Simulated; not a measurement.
**Li: a listed cell, distorted in several ways**

A set of self-consistent runs on Li under random distortions, further strains and shifts, distortions that keep the symmetry, other functionals, to map its energy surface near the listed cell.

Method: DFT PBE, scalar-relativistic, plane waves, PAW.

1 further run of the same task is left out (set aside as unsound or not needed).

## 1. The starting structure

It takes space group Im-3m (No. 229, cubic). Conventional cell: a = 3.500 Å, b = 3.500 Å, c = 3.500 Å, α = 90.00°, β = 90.00°, γ = 90.00°. Li (site symmetry m-3m) has 8 Li at 3.03 Å as nearest neighbours.

As a file:

```
Li
1.0
    -1.75000    1.75000    1.75000
     1.75000   -1.75000    1.75000
     1.75000    1.75000   -1.75000
Li
1
Cartesian
  0.0000 0.0000 0.0000
```

The structure comes from the Crystallography Open Database.

## 2. A distortion that keeps the symmetry

The change: strain xx, yy, zz, yz, xz, xy = -3.1, -3.1, -3.1, +0.0, +0.0, +0.0 %.

The input, input.yaml:

```yaml
crystal:
  lattice:
    - [-1.6949975, 1.6949975, 1.6949975]
    - [1.6949975, -1.6949975, 1.6949975]
    - [1.6949975, 1.6949975, -1.6949975]
  atoms:
    - { symbol: Li, position: [0.0, 0.0, 0.0] }
basis:
  ecutwfc: 420
kpoints:
  mp_grid: { grid: [16, 16, 16] }
hamiltonian:
  xc: pbe
scf:
  occupations: { method: gaussian, width: 0.1 }
output:
  forces: true
  stress: true
  eigenvalues: true
```

Launch:

```bash
> dft run input.yaml --threads 1 --pin off --max-ram 1331MiB --backend cpu --events-out ev --progress --plain --runs-dir out
```

What it wrote, cut to the lines that bear on the results:

```text
Warning: RAYON_NUM_THREADS=1 ignored (pool sized by the plan → 1); use --threads N
[...]
Pseudopotentials: kind: paw
Pseudopotential: Li, paw, valence charge 3, recommended cutoff 420 eV (normal), Li.paw
Functional definition: PBE
[...]
Crystal: 1 atoms, lattice volume = 19.479 Å³
Basis set: ecut = 420 eV, 381 PW (Γ), exchange–correlation on 40×40×40 points (8 copies of the dense FFT grid, shifted against one another)
Bands: 6, of which v1, the nominal top of the filled ones, is band 2 counted from 1 (1 counted from 0)
Symmetry: 48 space group operations
Space group: Im-3m (ITA 229), of the structure as read, at distance tolerance 2.7e-5 Å
k-points: 145 of 4096
[...]
SCF iter   1: F=—  HF=-204.686645 eV  |F-HF|=—  |Δ(HF+E_count)|=         —  Δρ=1.20e-4  dr2=1.35e-6  ethr=1.77e-3  ⟨swp⟩=4.1  Hψ=6802  notcnv=0
[...]
SCF iter   6: F=-204.686638 eV  HF=-204.686638 eV  |F-HF|=2.84e-14  |Δ(HF+E_count)|=  1.71e-13  Δρ=1.81e-9  dr2=2.38e-16  ethr=1.00e-12  ⟨swp⟩=1.8  Hψ=2713  notcnv=0
[...]
SCF converged after 6 iterations
Free energy (F): -204.686638 eV
[...]
E sigma→0 (E₀):  -204.685202 eV
Entropy (-TS):   -0.002873 eV (-2.873 meV/atom)
Fermi energy:    1.143247 eV
[...]
--- Forces (eV/Å), atoms counted from 1 ---
  atom   1  Li     0.00000000    -0.00000000     0.00000000
[...]
--- Stress (GPa, compression-positive) ---
        0.589144      -0.000000       0.000000
        0.000000       0.589144       0.000000
        0.000000       0.000000       0.589144
  P = ⅓ Tr σ = 0.5891 GPa (5.891 kbar)
--- Band table (eV; the first three rows and the last of 145) ---
  k-point 0: bands = ["-45.2946", "-2.4730", "16.1824", "16.1824", "16.1824", "21.0261"]
[...]
```

It took 2.2 s on 1 thread of an x86-64 CPU, shared host; peak memory 0.29 GiB.

## 3. A distortion of lower symmetry

What differs from the listed cell: strain xx, yy, zz, yz, xz, xy = +4.2, +4.2, +4.2, -1.0, -1.0, +1.0 %.

The input, input.yaml:

```yaml
crystal:
  lattice:
    - [-1.8241475, 1.7891475, 1.8241475]
    - [1.7891475, -1.8241475, 1.8241475]
    - [1.8591475, 1.8591475, -1.8591475]
  atoms:
    - { symbol: Li, position: [0.0, 0.0, 0.0] }
basis:
  ecutwfc: 420
kpoints:
  mp_grid: { grid: [15, 15, 15] }
hamiltonian:
  xc: pbe
scf:
  occupations: { method: gaussian, width: 0.1 }
output:
  forces: true
  stress: true
  eigenvalues: true
```

Launch:

```bash
> dft run input.yaml --threads 1 --pin off --max-ram 1331MiB --backend cpu --events-out ev --progress --plain --runs-dir out
```

What it wrote, cut to the lines that bear on the results:

```text
Warning: RAYON_NUM_THREADS=1 ignored (pool sized by the plan → 1); use --threads N
[...]
[... 3 set-up lines as earlier in the session ...]
[...]
Crystal: 1 atoms, lattice volume = 24.273 Å³
Basis set: ecut = 420 eV, 471 PW (Γ), exchange–correlation on 48×48×48 points (8 copies of the dense FFT grid, shifted against one another)
Bands: 6, of which v1, the nominal top of the filled ones, is band 2 counted from 1 (1 counted from 0)
Symmetry: 12 space group operations
Space group: R-3m (ITA 166), of the structure as read, at distance tolerance 2.9e-5 Å
k-points: 344 of 3375
[...]
SCF iter   1: F=—  HF=-204.659571 eV  |F-HF|=—  |Δ(HF+E_count)|=         —  Δρ=2.91e-4  dr2=7.64e-6  ethr=1.77e-3  ⟨swp⟩=4.1  Hψ=16186  notcnv=0
[...]
SCF iter   6: F=-204.659585 eV  HF=-204.659585 eV  |F-HF|=5.12e-13  |Δ(HF+E_count)|=  2.20e-11  Δρ=6.26e-8  dr2=5.73e-13  ethr=1.00e-12  ⟨swp⟩=1.7  Hψ=6786  notcnv=0
[...]
SCF converged after 6 iterations
Free energy (F): -204.659585 eV
[...]
E sigma→0 (E₀):  -204.658134 eV
Entropy (-TS):   -0.002901 eV (-2.901 meV/atom)
Fermi energy:    0.515799 eV
[...]
--- Forces (eV/Å), atoms counted from 1 ---
  atom   1  Li    -0.00000000     0.00000000     0.00000000
[...]
--- Stress (GPa, compression-positive) ---
       -1.858210      -0.142652       0.142652
       -0.142652      -1.858210       0.142652
        0.142652       0.142652      -1.858210
  P = ⅓ Tr σ = -1.8582 GPa (-18.582 kbar)
--- Band table (eV; the first three rows and the last of 344) ---
  k-point 0: bands = ["-46.3444", "-2.8378", "13.0415", "13.4341", "13.4341", "17.5428"]
[...]
```

It took 4.8 s on 1 thread of an x86-64 CPU, shared host; peak memory 0.35 GiB.

## 4. A random distortion, cell strained

What differs from the listed cell: strain xx, yy, zz, yz, xz, xy = +5.4, +4.7, +4.7, -0.3, -0.3, +0.0 %.

The input, input.yaml:

```yaml
crystal:
  lattice:
    - [-1.850905, 1.826335, 1.8314275]
    - [1.838865, -1.83827, 1.8313225]
    - [1.851185, 1.83855, -1.8433625]
  atoms:
    - { symbol: Li, position: [0.0, 0.0, 0.0] }
basis:
  ecutwfc: 420
kpoints:
  mp_grid: { grid: [14, 14, 14] }
hamiltonian:
  xc: pbe
scf:
  occupations: { method: gaussian, width: 0.1 }
output:
  forces: true
  stress: true
  eigenvalues: true
```

Launch:

```bash
> dft run input.yaml --threads 1 --pin off --max-ram 1331MiB --backend cpu --events-out ev --progress --plain --runs-dir out
```

What it wrote, cut to the lines that bear on the results:

```text
Warning: RAYON_NUM_THREADS=1 ignored (pool sized by the plan → 1); use --threads N
[...]
[... 3 set-up lines as earlier in the session ...]
[...]
Crystal: 1 atoms, lattice volume = 24.766 Å³
Basis set: ecut = 420 eV, 467 PW (Γ), exchange–correlation on 48×48×48 points (8 copies of the dense FFT grid, shifted against one another)
Bands: 6, of which v1, the nominal top of the filled ones, is band 2 counted from 1 (1 counted from 0)
Symmetry: 2 space group operations
Space group: P-1 (ITA 2), of the structure as read, at distance tolerance 2.9e-5 Å
k-points: 1376 of 2744
[...]
SCF iter   1: F=—  HF=-204.654525 eV  |F-HF|=—  |Δ(HF+E_count)|=         —  Δρ=3.03e-4  dr2=7.52e-6  ethr=1.77e-3  ⟨swp⟩=4.1  Hψ=65163  notcnv=0
[...]
SCF iter   6: F=-204.654539 eV  HF=-204.654539 eV  |F-HF|=1.02e-12  |Δ(HF+E_count)|=  3.07e-11  Δρ=8.66e-8  dr2=1.05e-12  ethr=1.16e-12  ⟨swp⟩=1.7  Hψ=26759  notcnv=0
[...]
SCF converged after 6 iterations
Free energy (F): -204.654539 eV
[...]
E sigma→0 (E₀):  -204.652840 eV
Entropy (-TS):   -0.003399 eV (-3.399 meV/atom)
Fermi energy:    0.414521 eV
[...]
--- Forces (eV/Å), atoms counted from 1 ---
  atom   1  Li     0.00000000     0.00000000     0.00000000
[...]
--- Stress (GPa, compression-positive) ---
       -1.964841      -0.000006       0.043493
       -0.000006      -1.995810       0.040702
        0.043493       0.040702      -1.999432
  P = ⅓ Tr σ = -1.9867 GPa (-19.867 kbar)
--- Band table (eV; the first three rows and the last of 1376) ---
  k-point 0: bands = ["-46.4338", "-2.8642", "13.0081", "13.0712", "13.1468", "17.3897"]
[...]
```

It took 18 s on 1 thread of an x86-64 CPU, shared host; peak memory 0.55 GiB.

## 5. Another functional, on a distorted cell: PBEsol

What differs from the listed cell: strain xx, yy, zz, yz, xz, xy = -3.3, -3.3, -3.3, +0.0, +0.0, +0.0 %.

The input, input.yaml:

```yaml
crystal:
  lattice:
    - [-1.69274, 1.69274, 1.69274]
    - [1.69274, -1.69274, 1.69274]
    - [1.69274, 1.69274, -1.69274]
  atoms:
    - { symbol: Li, position: [0.0, 0.0, 0.0] }
basis:
  ecutwfc: 420
kpoints:
  mp_grid: { grid: [16, 16, 16] }
hamiltonian:
  xc: pbesol
scf:
  occupations: { method: gaussian, width: 0.1 }
output:
  forces: true
  stress: true
  eigenvalues: true
  populations: true
```

Launch:

```bash
> dft run input.yaml --threads 1 --pin off --max-ram 1331MiB --backend cpu --events-out ev --progress --plain --runs-dir out
```

What it wrote, cut to the lines that bear on the results:

```text
Warning: RAYON_NUM_THREADS=1 ignored (pool sized by the plan → 1); use --threads N
[...]
[... 2 set-up lines as earlier in the session ...]
Functional definition: PBEsol
[...]
Crystal: 1 atoms, lattice volume = 19.401 Å³
Basis set: ecut = 420 eV, 381 PW (Γ), exchange–correlation on 40×40×40 points (8 copies of the dense FFT grid, shifted against one another)
Bands: 6, of which v1, the nominal top of the filled ones, is band 2 counted from 1 (1 counted from 0)
[... 2 set-up lines as earlier in the session ...]
k-points: 145 of 4096
[...]
SCF iter   1: F=—  HF=-202.998100 eV  |F-HF|=—  |Δ(HF+E_count)|=         —  Δρ=1.46e-3  dr2=1.36e-4  ethr=1.77e-3  ⟨swp⟩=4.0  Hψ=6687  notcnv=0
[...]
SCF iter   6: F=-202.997521 eV  HF=-202.997521 eV  |F-HF|=5.68e-14  |Δ(HF+E_count)|=  4.95e-12  Δρ=1.18e-8  dr2=6.04e-15  ethr=1.00e-12  ⟨swp⟩=1.8  Hψ=2715  notcnv=0
[...]
SCF converged after 6 iterations
Free energy (F): -202.997521 eV
[...]
E sigma→0 (E₀):  -202.996080 eV
Entropy (-TS):   -0.002881 eV (-2.881 meV/atom)
Fermi energy:    1.156028 eV
[...]
--- Forces (eV/Å), atoms counted from 1 ---
  atom   1  Li     0.00000000     0.00000000    -0.00000000
[...]
--- Stress (GPa, compression-positive) ---
        0.631113       0.000000      -0.000000
       -0.000000       0.631113       0.000000
       -0.000000      -0.000000       0.631113
  P = ⅓ Tr σ = 0.6311 GPa (6.311 kbar)
--- Band table (eV; the first three rows and the last of 145) ---
  k-point 0: bands = ["-44.6999", "-2.4575", "16.3025", "16.3025", "16.3025", "21.0509"]
[...]
--- Löwdin populations: 1 site ---
  site symbol       q [e]
     0     Li      2.9141
  spilling = 0.028631 (of n_electrons = 3.000000)
```

It took 2.1 s on 1 thread of an x86-64 CPU, shared host; peak memory 0.29 GiB.

By site:

| atom | Löwdin electrons |
| --- | --- |
| Li1 | 2.91 |

## 6. A change within the space group

The change: strain xx, yy, zz, yz, xz, xy = +4.1, +4.1, +4.1, +0.0, +0.0, +0.0 %.

Changes to input.yaml since step 5:

```diff
@@ -2,5 +2,5 @@
   lattice:
-    - [-1.69274, 1.69274, 1.69274]
-    - [1.69274, -1.69274, 1.69274]
-    - [1.69274, 1.69274, -1.69274]
+    - [-1.8221525, 1.8221525, 1.8221525]
+    - [1.8221525, -1.8221525, 1.8221525]
+    - [1.8221525, 1.8221525, -1.8221525]
   atoms:
@@ -12,3 +12,3 @@
 hamiltonian:
-  xc: pbesol
+  xc: pbe
 scf:
```

Launch:

```bash
> dft run input.yaml --threads 1 --pin off --max-ram 1331MiB --backend cpu --events-out ev --progress --plain --runs-dir out
```

What it wrote, cut to the lines that bear on the results:

```text
Warning: RAYON_NUM_THREADS=1 ignored (pool sized by the plan → 1); use --threads N
[...]
[... 3 set-up lines as earlier in the session ...]
[...]
Crystal: 1 atoms, lattice volume = 24.200 Å³
Basis set: ecut = 420 eV, 459 PW (Γ), exchange–correlation on 48×48×48 points (8 copies of the dense FFT grid, shifted against one another)
Bands: 6, of which v1, the nominal top of the filled ones, is band 2 counted from 1 (1 counted from 0)
[... 1 set-up line as earlier in the session ...]
Space group: Im-3m (ITA 229), of the structure as read, at distance tolerance 2.9e-5 Å
k-points: 145 of 4096
[...]
SCF iter   1: F=—  HF=-204.662432 eV  |F-HF|=—  |Δ(HF+E_count)|=         —  Δρ=2.84e-4  dr2=6.84e-6  ethr=1.77e-3  ⟨swp⟩=4.1  Hψ=6822  notcnv=0
[...]
SCF iter   6: F=-204.662445 eV  HF=-204.662445 eV  |F-HF|=1.34e-12  |Δ(HF+E_count)|=  4.28e-11  Δρ=8.88e-8  dr2=1.07e-12  ethr=1.42e-12  ⟨swp⟩=1.7  Hψ=2897  notcnv=0
[...]
SCF converged after 6 iterations
Free energy (F): -204.662445 eV
[...]
E sigma→0 (E₀):  -204.661005 eV
Entropy (-TS):   -0.002881 eV (-2.881 meV/atom)
Fermi energy:    0.486325 eV
[...]
--- Forces (eV/Å), atoms counted from 1 ---
  atom   1  Li     0.00000000     0.00000000     0.00000000
[...]
--- Stress (GPa, compression-positive) ---
       -1.835705      -0.000000      -0.000000
        0.000000      -1.835705      -0.000000
       -0.000000      -0.000000      -1.835705
  P = ⅓ Tr σ = -1.8357 GPa (-18.357 kbar)
--- Band table (eV; the first three rows and the last of 145) ---
  k-point 0: bands = ["-46.3291", "-2.8340", "13.3530", "13.3530", "13.3530", "17.7799"]
[...]
--- Löwdin populations: 1 site ---
  site symbol       q [e]
     0     Li      2.9167
  spilling = 0.027758 (of n_electrons = 3.000000)
```

Run time: 1.9 s. Hardware: 1 thread of an x86-64 CPU, shared host; peak memory 0.3 GiB.

By site:

```csv
atom,Löwdin electrons
Li1,2.92
```

(Part 1 of 2 ends here.)
